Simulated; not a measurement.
# Nb2Sn2O7: structure and electronic properties, part 2 of 3

This session takes Nb2Sn2O7 and sets out to relax cell and atoms, see whether it has a gap, which orbitals make up the states near it and how charge is shared and get the carriers' masses.

DFT PBE, scalar-relativistic, plane waves, PAW.

## 4. Bands, states and charges

Contents of input.yaml:

```yaml
crystal:
  lattice:
    - [0.0, 5.3511035073, 5.3511035073]
    - [5.3511035073, 0.0, 5.3511035073]
    - [5.3511035073, 5.3511035073, 0.0]
  atoms:
    - { symbol: Nb, position: [0.125, 0.125, 0.125] }
    - { symbol: Nb, position: [0.625, 0.125, 0.125] }
    - { symbol: Nb, position: [0.125, 0.125, 0.625] }
    - { symbol: Nb, position: [0.125, 0.625, 0.125] }
    - { symbol: Sn, position: [0.625, 0.625, 0.125] }
    - { symbol: Sn, position: [0.625, 0.625, 0.625] }
    - { symbol: Sn, position: [0.125, 0.625, 0.625] }
    - { symbol: Sn, position: [0.625, 0.125, 0.625] }
    - { symbol: O, position: [0.0622741209, 0.4377258791, 0.0622741209] }
    - { symbol: O, position: [0.0622741209, 0.0622741209, 0.4377258791] }
    - { symbol: O, position: [0.8122741209, 0.1877258791, 0.8122741209] }
    - { symbol: O, position: [0.0622741209, 0.4377258791, 0.4377258791] }
    - { symbol: O, position: [0.1877258791, 0.8122741209, 0.1877258791] }
    - { symbol: O, position: [0.4377258791, 0.0622741209, 0.0622741209] }
    - { symbol: O, position: [0.1877258791, 0.1877258791, 0.8122741209] }
    - { symbol: O, position: [0.1877258791, 0.8122741209, 0.8122741209] }
    - { symbol: O, position: [0.75, 0.75, 0.75] }
    - { symbol: O, position: [0.8122741209, 0.1877258791, 0.1877258791] }
    - { symbol: O, position: [0.4377258791, 0.4377258791, 0.0622741209] }
    - { symbol: O, position: [0.8122741209, 0.8122741209, 0.1877258791] }
    - { symbol: O, position: [0.5, 0.5, 0.5] }
    - { symbol: O, position: [0.4377258791, 0.0622741209, 0.4377258791] }
basis:
  ecutwfc: 420
kpoints:
  mp_grid: { grid: [6, 6, 6] }
  band_path:
    path:
      - [[0.0, 0.0, 0.0], [0.5, 0.0, 0.5], [0.625, 0.25, 0.625]]
      - [[0.375, 0.375, 0.75], [0.0, 0.0, 0.0], [0.5, 0.5, 0.5], [0.5, 0.25, 0.75], [0.5, 0.0, 0.5]]
    npoints: 10
hamiltonian:
  xc: pbe
scf:
  occupations: { method: gaussian, width: 0.02 }
  n_extra_bands: 55
output:
  forces: true
  stress: true
  eigenvalues: true
  populations: true
  dos: { projected: true, de: 0.02, nscf_kmesh: { grid: [9, 9, 9] } }
  bader: false
  write_density: true
  write_potential: true
  elf: true
  volumetric_format: npy
```

On the command line:

```bash
$ dft run input.yaml --threads 8 --pin off --max-ram 22528MiB --backend cpu --events-out ev --progress --plain --runs-dir out
```

The log of the run:

```text
Warning: RAYON_NUM_THREADS=8 ignored (pool sized by the plan → 8); use --threads N
scf.n_extra_bands = 55 over 96 filled bands (N_el = 192.0): the run solves 151 bands
Engine: dft, x86_64-unknown-linux-gnu
Pseudopotentials: kind: paw
Pseudopotential: Nb, paw, valence charge 13, recommended cutoff 420 eV (normal), Nb.paw
Pseudopotential: Sn, paw, valence charge 14, recommended cutoff 420 eV (normal), Sn.paw
Pseudopotential: O, paw, valence charge 6, recommended cutoff 420 eV (normal), O.paw
Functional definition: PBE
  parameter kappa = 0.804
  parameter beta = 0.06672455060314922
  exchange = pbe_x(kappa = kappa, mu = beta*pi^2/3)
  correlation = pbe_c(beta = beta)
Crystal: 22 atoms, lattice volume = 306.450 Å³
Basis set: ecut = 420 eV, 5961 PW (Γ), exchange–correlation on 108×108×108 points (8 copies of the dense FFT grid, shifted against one another)
Bands: 151, of which v1, the nominal top of the filled ones, is band 96 counted from 1 (95 counted from 0)
Symmetry: 48 space group operations
Space group: Fd-3m (ITA 227), of the structure as read, at distance tolerance 6.7e-5 Å
k-points: 16 of 216
Non-local potential: Nb, projectors of the file, l = 0: 3, l = 1: 2, l = 2: 2, l = 3: 1
Non-local potential: Sn, projectors of the file, l = 0: 2, l = 1: 2, l = 2: 2, l = 3: 2
Non-local potential: O, projectors of the file, l = 0: 2, l = 1: 2, l = 2: 1
PAW form: soft (Blöchl's): semilocal exchange-correlation on the pseudo side does not see the compensation charge
PAW one-centre angular grid: Nb, 590 points (default); XC on 64 Gauss nodes
PAW one-centre angular grid: Sn, 590 points (default); XC on 64 Gauss nodes
PAW one-centre angular grid: O, 110 points (default); XC on 64 Gauss nodes
Initial density: superposition of atomic densities (neutral atoms: chi_scale 0, normalization atom), corrected by the library's trained network
Initial wavefunctions: pseudopotential atomic-orbital guess
Functional: x = pbe(κ = 0.804, μ = 0.2195149727645171), c = pbe(β = 0.06672455060314922)
SCF iter   1: F=—  HF=-50261.383188 eV  |F-HF|=—  |Δ(HF+E_count)|=         —  Δρ=5.29e-3  dr2=1.69e-1  ethr=1.77e-3  ⟨swp⟩=6.0  Hψ=10262  notcnv=0  defer=217
preconditioner: auto → Resta (q_TF=auto, 2.524 Å⁻¹)  ε∞=3.2  [insulator: Δε(μ)=1.228 eV  Ē_g=17.940 eV  σ=0.020 eV  W_gap=1.00  n_scr=64 (ndim 8)  ℏωp=26.8 eV  f_vac=0.035  D(μ)=0.00/eV (n_scr^D=0)  ε∞_Penn≈3.2]
SCF iter   2: F=—  HF=-50261.353760 eV  |F-HF|=—  |Δ(HF+E_count)|=   2.94e-2  Δρ=3.92e-3  dr2=3.36e-2  ethr=8.80e-5  ⟨swp⟩=2.0  Hψ=3661  notcnv=0  defer=771
SCF iter   3: F=—  HF=-50261.348251 eV  |F-HF|=—  |Δ(HF+E_count)|=   5.51e-3  Δρ=1.29e-3  dr2=9.03e-3  ethr=1.75e-5  ⟨swp⟩=2.0  Hψ=2475  notcnv=0  defer=771
SCF iter   4: F=—  HF=-50261.346976 eV  |F-HF|=—  |Δ(HF+E_count)|=   1.28e-3  Δρ=6.38e-4  dr2=1.97e-3  ethr=4.70e-6  ⟨swp⟩=2.0  Hψ=2030  notcnv=0  defer=771
SCF iter   5: F=—  HF=-50261.346751 eV  |F-HF|=—  |Δ(HF+E_count)|=   2.24e-4  Δρ=3.39e-4  dr2=4.06e-4  ethr=1.03e-6  ⟨swp⟩=2.0  Hψ=2389  notcnv=0  defer=771
SCF iter   6: F=—  HF=-50261.346699 eV  |F-HF|=—  |Δ(HF+E_count)|=   5.25e-5  Δρ=8.98e-5  dr2=1.82e-5  ethr=2.11e-7  ⟨swp⟩=2.0  Hψ=2381  notcnv=0  defer=771
SCF iter   7: F=—  HF=-50261.346557 eV  |F-HF|=—  |Δ(HF+E_count)|=   1.42e-4  Δρ=1.81e-5  dr2=9.04e-7  ethr=9.46e-9  ⟨swp⟩=2.0  Hψ=2533  notcnv=0  defer=771
SCF iter   8: F=-50261.346559 eV  HF=-50261.346558 eV  |F-HF|=1.03e-7  |Δ(HF+E_count)|=   1.41e-6  Δρ=4.65e-6  dr2=5.20e-8  ethr=5.21e-11  ⟨swp⟩=15.3  Hψ=20245  notcnv=0
SCF 1 converged in 8 iterations: F = -50261.346559 eV  dr2 = 5.20e-8
NSCF: frozen V_eff on 62 k-points
NSCF: frozen V_eff on 35 k-points
SCF converged after 8 iterations
Free energy (F): -50261.346559 eV
Harris-Foulkes:  -50261.346558 eV  (|F-HF|=1.03e-7)
Internal energy: -50261.346559 eV  (E = F + TS)
E sigma→0 (E₀):  -50261.346559 eV
Fermi energy:    10.538885 eV
--- Per-component energies (eV) ---
  E_band       = -1034.897023
  E_kinetic    = 4753.042166
  E_local      = -11900.623211  (includes V_loc(G=0)·N_el)
  E_nonlocal   = 994.110916
  E_hartree    = 4989.129686
  E_xc         = -3269.163803
  E_vxc        = -2555.586847  (∫ρ·V_xc dr)
  E_paw        = -31020.644393  (= ΣΔE_a)
  E_vpaw       = -2304.143714  (= ΣTr[D̂ρ^β])
  E_aug_tail   = 0.033962  (compensation charges beyond the density's cutoff)
  E_ewald      = -14807.231881
  E_smearing   = -0.000000  (= −TS)
  E_closure    = 0.000000  (closes the sum)
  Σ components = -50261.346559   (vs F -50261.346559, Δ=0.00e0)
--- Forces (eV/Å), atoms counted from 1 ---
  atom   1  Nb     0.00000000    -0.00000000    -0.00000000
  atom   2  Nb     0.00000000    -0.00000000     0.00000000
  atom   3  Nb     0.00000000    -0.00000000    -0.00000000
  atom   4  Nb     0.00000000    -0.00000000    -0.00000000
  atom   5  Sn     0.00000000    -0.00000000    -0.00000000
  atom   6  Sn     0.00000000     0.00000000     0.00000000
  atom   7  Sn     0.00000000    -0.00000000    -0.00000000
  atom   8  Sn     0.00000000    -0.00000000     0.00000000
  atom   9  O      0.00000000     0.00000916    -0.00000000
  atom  10  O      0.00000000    -0.00000000     0.00000916
  atom  11  O      0.00000000     0.00000916     0.00000000
  atom  12  O     -0.00000916     0.00000000    -0.00000000
  atom  13  O     -0.00000000    -0.00000916     0.00000000
  atom  14  O      0.00000916    -0.00000000     0.00000000
  atom  15  O      0.00000000     0.00000000    -0.00000916
  atom  16  O      0.00000916     0.00000000     0.00000000
  atom  17  O     -0.00000000    -0.00000000     0.00000000
  atom  18  O     -0.00000916     0.00000000    -0.00000000
  atom  19  O     -0.00000000     0.00000000    -0.00000916
  atom  20  O      0.00000000     0.00000000     0.00000916
  atom  21  O     -0.00000000    -0.00000000     0.00000000
  atom  22  O      0.00000000    -0.00000916    -0.00000000
  max |Σ_I F_I| component: 2.34e-17 eV/Å
--- Stress (GPa, compression-positive) ---
       -0.003322      -0.000000       0.000000
       -0.000000      -0.003322       0.000000
        0.000000      -0.000000      -0.003322
  P = ⅓ Tr σ = -0.0033 GPa (-0.033 kbar)
--- Band table (eV; the first three rows and the last of 16) ---
  k-point 0: bands = ["-46.4551", "-46.4458", "-46.4458", "-46.4458", "-22.7189", "-22.6762", "-22.6762", "-22.6762", "-22.6608", "-22.6608", "-22.5175", "-22.5175", "-22.5175", "-22.4828", "-22.4828", "-22.4828", "-11.1694", "-11.0219", "-11.0219", "-11.0182", "-11.0182", "-11.0182", "-10.9867", "-10.9867", "-10.9867", "-10.9159", "-10.9159", "-10.9159", "-10.9046", "-10.9046", "-10.8603", "-10.8603", "-10.8603", "-10.8522", "-10.8522", "-10.8522", "-9.0892", "-8.6511", "-8.6511", "-8.6511", "-8.4761", "-8.4761", "-7.6219", "-7.6219", "-7.6093", "-7.6093", "-7.6093", "-7.5858", "-7.2445", "-6.8701", "2.4750", "2.4750", "2.4750", "2.8258", "3.2657", "3.2657", "3.2657", "3.5172", "3.5172", "3.5172", "5.1217", "5.1217", "5.1217", "5.4872", "5.4872", "5.4872", "5.6449", "5.9575", "5.9575", "5.9575", "6.1277", "6.1277", "6.3860", "6.3860", "6.4225", "6.4875", "6.4875", "6.4875", "6.6196", "6.6196", "6.6196", "6.7154", "6.7154", "6.7154", "6.8318", "6.8318", "6.8318", "6.9623", "6.9623", "6.9623", "7.4769", "7.4769", "7.4769", "9.8359", "9.8359", "9.8359", "11.0290", "11.0290", "11.3354", "11.3354", "11.3354", "11.6630", "11.6630", "11.6630", "12.6075", "12.8912", "13.4084", "13.4084", "13.5277", "13.5277", "13.5277", "13.6252", "13.6252", "13.6252", "14.9522", "14.9522", "15.0658", "15.0658", "15.0658", "15.9400", "15.9400", "15.9400", "17.3270", "17.3270", "17.3270", "17.7582", "18.1602", "18.1602", "18.1602", "18.4353", "18.4353", "18.4353", "18.8888", "20.1390", "20.1390", "21.1139", "21.1139", "21.1139", "21.4960", "21.7699", "21.7699", "21.7699", "22.2365", "22.2365", "22.2365", "22.9244", "23.4618", "23.4618", "23.7085", "23.7085", "23.7085"]
  k-point 1: bands = ["-46.4547", "-46.4463", "-46.4458", "-46.4458", "-22.7111", "-22.6719", "-22.6719", "-22.6700", "-22.6546", "-22.6546", "-22.5259", "-22.5259", "-22.5175", "-22.4976", "-22.4852", "-22.4852", "-11.1550", "-11.0201", "-11.0201", "-11.0171", "-11.0162", "-11.0162", "-10.9882", "-10.9882", "-10.9867", "-10.9166", "-10.9139", "-10.9139", "-10.9036", "-10.9036", "-10.8681", "-10.8635", "-10.8635", "-10.8603", "-10.8522", "-10.8522", "-9.0441", "-8.6275", "-8.6275", "-8.6275", "-8.4478", "-8.4478", "-7.6960", "-7.6856", "-7.6856", "-7.6121", "-7.6121", "-7.5971", "-7.2259", "-6.8794", "2.5246", "2.5637", "2.5637", "2.8832", "3.2623", "3.3355", "3.3355", "3.5906", "3.5906", "3.7061", "4.8269", "4.9276", "4.9276", "5.3713", "5.3713", "5.5247", "5.7014", "5.7288", "5.7288", "5.9442", "5.9950", "5.9950", "6.0172", "6.4059", "6.4059", "6.4574", "6.4594", "6.4898", "6.4898", "6.6083", "6.6083", "6.7595", "6.8282", "6.8282", "6.9476", "6.9476", "7.0044", "7.1967", "7.1972", "7.1972", "7.4157", "7.4157", "7.6685", "9.6446", "9.8856", "9.8856", "11.1267", "11.1267", "11.3730", "11.3730", "11.4867", "11.5669", "11.6803", "11.6803", "12.8346", "12.8672", "13.3216", "13.3633", "13.3633", "13.4086", "13.4086", "13.6719", "13.6814", "13.6814", "14.7509", "14.7509", "15.0752", "15.2083", "15.2083", "15.9672", "16.0169", "16.0169", "17.0106", "17.3291", "17.3291", "17.9084", "18.0600", "18.2148", "18.2148", "18.2879", "18.2879", "18.4390", "18.9752", "20.0715", "20.0715", "21.0556", "21.0556", "21.0597", "21.6543", "21.6994", "21.6994", "22.0480", "22.0905", "22.4065", "22.4065", "22.7268", "22.9617", "22.9617", "23.9345", "23.9345", "24.0467"]
  k-point 2: bands = ["-46.4536", "-46.4474", "-46.4458", "-46.4458", "-22.7008", "-22.6690", "-22.6690", "-22.6422", "-22.6293", "-22.6293", "-22.5523", "-22.5523", "-22.5376", "-22.5175", "-22.4883", "-22.4883", "-11.1196", "-11.0168", "-11.0168", "-11.0149", "-11.0107", "-11.0107", "-10.9922", "-10.9922", "-10.9866", "-10.9247", "-10.9109", "-10.9109", "-10.8999", "-10.8983", "-10.8983", "-10.8726", "-10.8726", "-10.8603", "-10.8517", "-10.8517", "-8.9564", "-8.6008", "-8.6008", "-8.5281", "-8.3277", "-8.3277", "-7.9341", "-7.8666", "-7.8666", "-7.6071", "-7.6071", "-7.6037", "-7.1799", "-6.9072", "2.5795", "2.7918", "2.7918", "3.1295", "3.2557", "3.3689", "3.3689", "3.9441", "3.9441", "4.1519", "4.3997", "4.4401", "4.4401", "5.1941", "5.1941", "5.3714", "5.4424", "5.5556", "5.5556", "5.6677", "5.6677", "5.9104", "6.0024", "6.1691", "6.1691", "6.2149", "6.3139", "6.4902", "6.4902", "6.6294", "6.6813", "6.6813", "6.9587", "6.9587", "7.1576", "7.1906", "7.1906", "7.3635", "7.3635", "7.5079", "7.5724", "7.5724", "8.2222", "9.2646", "9.9927", "9.9927", "11.2383", "11.2383", "11.3678", "11.4036", "11.4036", "11.8252", "11.8670", "11.8670", "12.5800", "12.8986", "12.9475", "12.9475", "13.4202", "13.4202", "13.6019", "13.6887", "13.8340", "13.8340", "14.4343", "14.4343", "15.0926", "15.4637", "15.4637", "16.0472", "16.1940", "16.1940", "16.3710", "17.3438", "17.3438", "17.5042", "17.6759", "17.6759", "18.4466", "18.5557", "18.5557", "18.5824", "19.1796", "19.8824", "19.8824", "20.8855", "20.9143", "20.9143", "21.7222", "21.7222", "21.8890", "21.9726", "22.0938", "22.5462", "22.5462", "22.7848", "22.7848", "22.7944", "23.7501", "23.7501", "24.0222"]
  k-point 15: bands = ["-46.4505", "-46.4505", "-46.4458", "-46.4458", "-22.6678", "-22.6678", "-22.6339", "-22.6339", "-22.5921", "-22.5921", "-22.5912", "-22.5912", "-22.5488", "-22.5488", "-22.5065", "-22.5065", "-11.0204", "-11.0204", "-11.0135", "-11.0135", "-11.0062", "-11.0062", "-10.9998", "-10.9998", "-10.9939", "-10.9939", "-10.9073", "-10.9073", "-10.8956", "-10.8956", "-10.8868", "-10.8868", "-10.8738", "-10.8738", "-10.8549", "-10.8549", "-8.7158", "-8.7158", "-8.4112", "-8.4112", "-8.1870", "-8.1870", "-8.1185", "-8.1185", "-7.8771", "-7.8771", "-7.6777", "-7.6777", "-7.0265", "-7.0265", "2.9178", "2.9178", "3.2778", "3.2778", "3.4978", "3.4978", "3.8559", "3.8559", "4.1379", "4.1379", "4.2680", "4.2680", "4.7192", "4.7192", "4.7667", "4.7667", "4.9080", "4.9080", "5.1688", "5.1688", "5.5840", "5.5840", "6.1449", "6.1449", "6.2071", "6.2071", "6.4591", "6.4591", "6.5688", "6.5688", "6.9421", "6.9421", "7.0716", "7.0716", "7.3287", "7.3287", "7.3877", "7.3877", "7.5043", "7.5043", "7.6967", "7.6967", "8.7927", "8.7927", "9.9522", "9.9522", "11.3701", "11.3701", "11.5590", "11.5590", "11.9079", "11.9079", "12.0426", "12.0426", "12.3743", "12.3743", "12.6915", "12.6915", "13.0671", "13.0671", "13.7186", "13.7186", "14.2737", "14.2737", "14.6514", "14.6514", "14.9346", "14.9346", "15.7704", "15.7704", "16.1297", "16.1297", "16.9081", "16.9081", "17.1835", "17.1835", "17.6316", "17.6316", "17.9928", "17.9928", "18.9766", "18.9766", "19.4246", "19.4246", "20.2880", "20.2880", "20.5858", "20.5858", "21.5939", "21.5939", "22.1396", "22.1396", "22.3572", "22.3572", "22.9559", "22.9559", "23.4143", "23.4143", "23.9214", "23.9214", "24.1083"]
--- Löwdin populations: 22 sites ---
  site symbol       q [e]
     0     Nb     11.4648
     1     Nb     11.4648
     2     Nb     11.4648
     3     Nb     11.4648
     4     Sn     13.0125
     5     Sn     13.0125
     6     Sn     13.0125
     7     Sn     13.0125
     8      O      6.6398
     9      O      6.6398
    10      O      6.6398
    11      O      6.6398
    12      O      6.6398
    13      O      6.6398
    14      O      6.6398
    15      O      6.6398
    16      O      6.8015
    17      O      6.6398
    18      O      6.6398
    19      O      6.6398
    20      O      6.8015
    21      O      6.6398
  spilling = 0.004217 (of n_electrons = 192.000000)
```

Wall time 44 s (8 threads of Intel Xeon Platinum 8259CL at 2.50GHz (Skylake/Cascade Lake), shared host); peak memory 3 GiB.

Site by site:

| atom | Löwdin electrons |
| --- | --- |
| Nb1 | 11.46 |
| Nb2 | 11.46 |
| Nb3 | 11.46 |
| Nb4 | 11.46 |
| Sn5 | 13.01 |
| Sn6 | 13.01 |
| Sn7 | 13.01 |
| Sn8 | 13.01 |
| O9 | 6.64 |
| O10 | 6.64 |
| O11 | 6.64 |
| O12 | 6.64 |
| O13 | 6.64 |
| O14 | 6.64 |
| O15 | 6.64 |
| O16 | 6.64 |
| O17 | 6.80 |
| O18 | 6.64 |
| O19 | 6.64 |
| O20 | 6.64 |
| O21 | 6.80 |
| O22 | 6.64 |

The Löwdin counts miss 0.81 of the 192 electrons, which the atomic orbitals do not span, so they are no charges.

From bands.tsv, the levels nearest the gap at the path's corners, in eV from the valence-band top:

```
point  band 93  band 94  band 95  band 96  band 97  band 98  band 99  band 100
    Γ    -2.57    -0.21    -0.21    -0.21     0.98     0.98     1.29      1.29
    X    -1.22    -1.22    -0.05    -0.05     1.15     1.15     1.40      1.40
    U    -1.38    -1.15    -0.12    -0.07     1.20     1.40     1.50      1.61
    K    -1.38    -1.15    -0.12    -0.07     1.20     1.40     1.50      1.61
    Γ    -2.57    -0.21    -0.21    -0.21     0.98     0.98     1.29      1.29
    L    -1.52    -1.02     0.00     0.00     1.19     1.19     1.22      1.36
    W    -1.27    -1.27    -0.11    -0.11     1.39     1.39     1.57      1.57
    X    -1.22    -1.22    -0.05    -0.05     1.15     1.15     1.40      1.40
```

Highest filled and lowest empty level along the path:

```
distance (1/Å)  highest filled (eV)  lowest empty (eV)
          0.00                -0.21               0.98
          0.23                -0.14               1.13
          0.47                -0.06               1.16
          0.63                -0.05               1.15
          0.71                -0.06               1.17
          0.79                -0.07               1.20
          0.98                -0.08               1.26
          1.23                -0.15               1.09
          1.47                -0.21               0.99
          1.67                -0.11               1.15
          1.88                -0.01               1.19
          2.05                -0.03               1.22
          2.22                -0.08               1.30
          2.37                -0.11               1.39
          2.49                -0.08               1.26
          2.61                -0.05               1.15
```

States per cell in windows of 1 eV, from dos.tsv and pdos.tsv (zero at the valence-band top):

```csv
from,to,total,Nb 4d,Sn 5s,Sn 5p,O 2p
-7,-6,12.04,2.94,1.08,0.26,7.20
-6,-5,13.46,2.56,0.51,0.73,9.10
-5,-4,15.26,1.72,0.52,0.75,11.55
-4,-3,20.70,1.43,0.27,1.09,17.40
-3,-2,17.07,0.35,0.12,0.20,16.05
-2,-1,2.64,0.21,0.74,0.22,1.29
-1,0,4.96,0.41,1.62,0.20,2.58
0,1,0.18,0.03,0.05,0.00,0.09
1,2,14.13,10.25,0.07,1.09,2.40
2,3,9.49,4.86,0.06,1.81,2.17
3,4,10.45,1.79,0.07,5.33,2.20
4,5,7.78,0.79,0.07,5.08,1.33
5,6,7.33,3.09,0.08,1.65,1.48
```

Below -7 eV lie 106 or so more states.

Density in a lattice plane of the grid's cell (edges 7.57 and 7.57 Å, at 0.125 of the third edge), which holds Nb and Sn.

Values in e/Å³, 12 rows by 12 columns:
```
0.08 0.46 1.48 0.58 0.14 0.29 0.43 0.17 0.24 1.14 1.05 0.18
0.17 0.38 3.02 2.85 0.30 0.10 0.17 0.14 0.13 1.09 4.24 1.05
0.82 1.32 0.87 1.47 0.43 0.17 0.61 1.14 0.32 0.22 1.09 1.14
1.24 5.13 3.79 0.42 0.17 0.13 1.02 9.42 4.56 0.32 0.13 0.24
0.38 3.79 5.13 1.36 0.24 0.13 0.29 4.44 9.42 1.14 0.14 0.17
1.46 0.80 1.20 0.83 1.15 1.02 0.20 0.29 1.02 0.61 0.17 0.43
2.89 3.04 0.38 0.18 1.07 4.29 1.02 0.13 0.13 0.17 0.10 0.29
0.57 1.51 0.46 0.08 0.18 1.07 1.15 0.24 0.17 0.43 0.30 0.14
0.68 1.45 0.42 0.10 0.08 0.18 0.83 1.36 0.42 1.47 2.85 0.58
1.33 5.13 3.74 0.42 0.46 0.38 1.20 5.13 3.79 0.87 3.02 1.48
0.37 3.75 5.13 1.45 1.51 3.04 0.80 3.79 5.13 1.32 0.38 0.46
0.10 0.37 1.33 0.68 0.57 2.89 1.46 0.38 1.24 0.82 0.17 0.08
```
Columns run along the first of these edges and rows up along the second, over one cell in 12 and 12 even steps from the bottom left corner. Atoms in the plane (fractional): Nb at (0.13, 0.12), Nb at (0.63, 0.12), Nb at (0.12, 0.63), Sn at (0.62, 0.62).

ELF in the same plane.

Ten even steps from '0' (0.00) to '9' (0.82):
```
036653102699972113566310
038999841135541027999851
026999994101111026999994
112699997212333213799995
355348997213444432379994
599963565213421233224652
596487211013410003321111
178369511112330001431011
536999525642233112431256
984366338997223444431279
999621159999831233321279
999961148999961011110149
899983015899972014553114
235653001366531027999621
355321000011355326999961
599962134311699963798993
496487258873596487389995
278369449998378369527885
127999528989837999611343
011355316999961355311000
```
Columns run along the first of these edges and rows up along the second, over one cell in 24 and 20 even steps from the bottom left corner. Atoms in the plane (fractional): Nb at (0.13, 0.12), Nb at (0.63, 0.12), Nb at (0.12, 0.63), Sn at (0.62, 0.62).

Both are smooth fields of the valence electrons: close to the nuclei they are not physical.

Maxima of ELF outside the ion cores: 0.83 in the shell around O, 0.6 Å from O.

(Continued in part 3 of 3.)
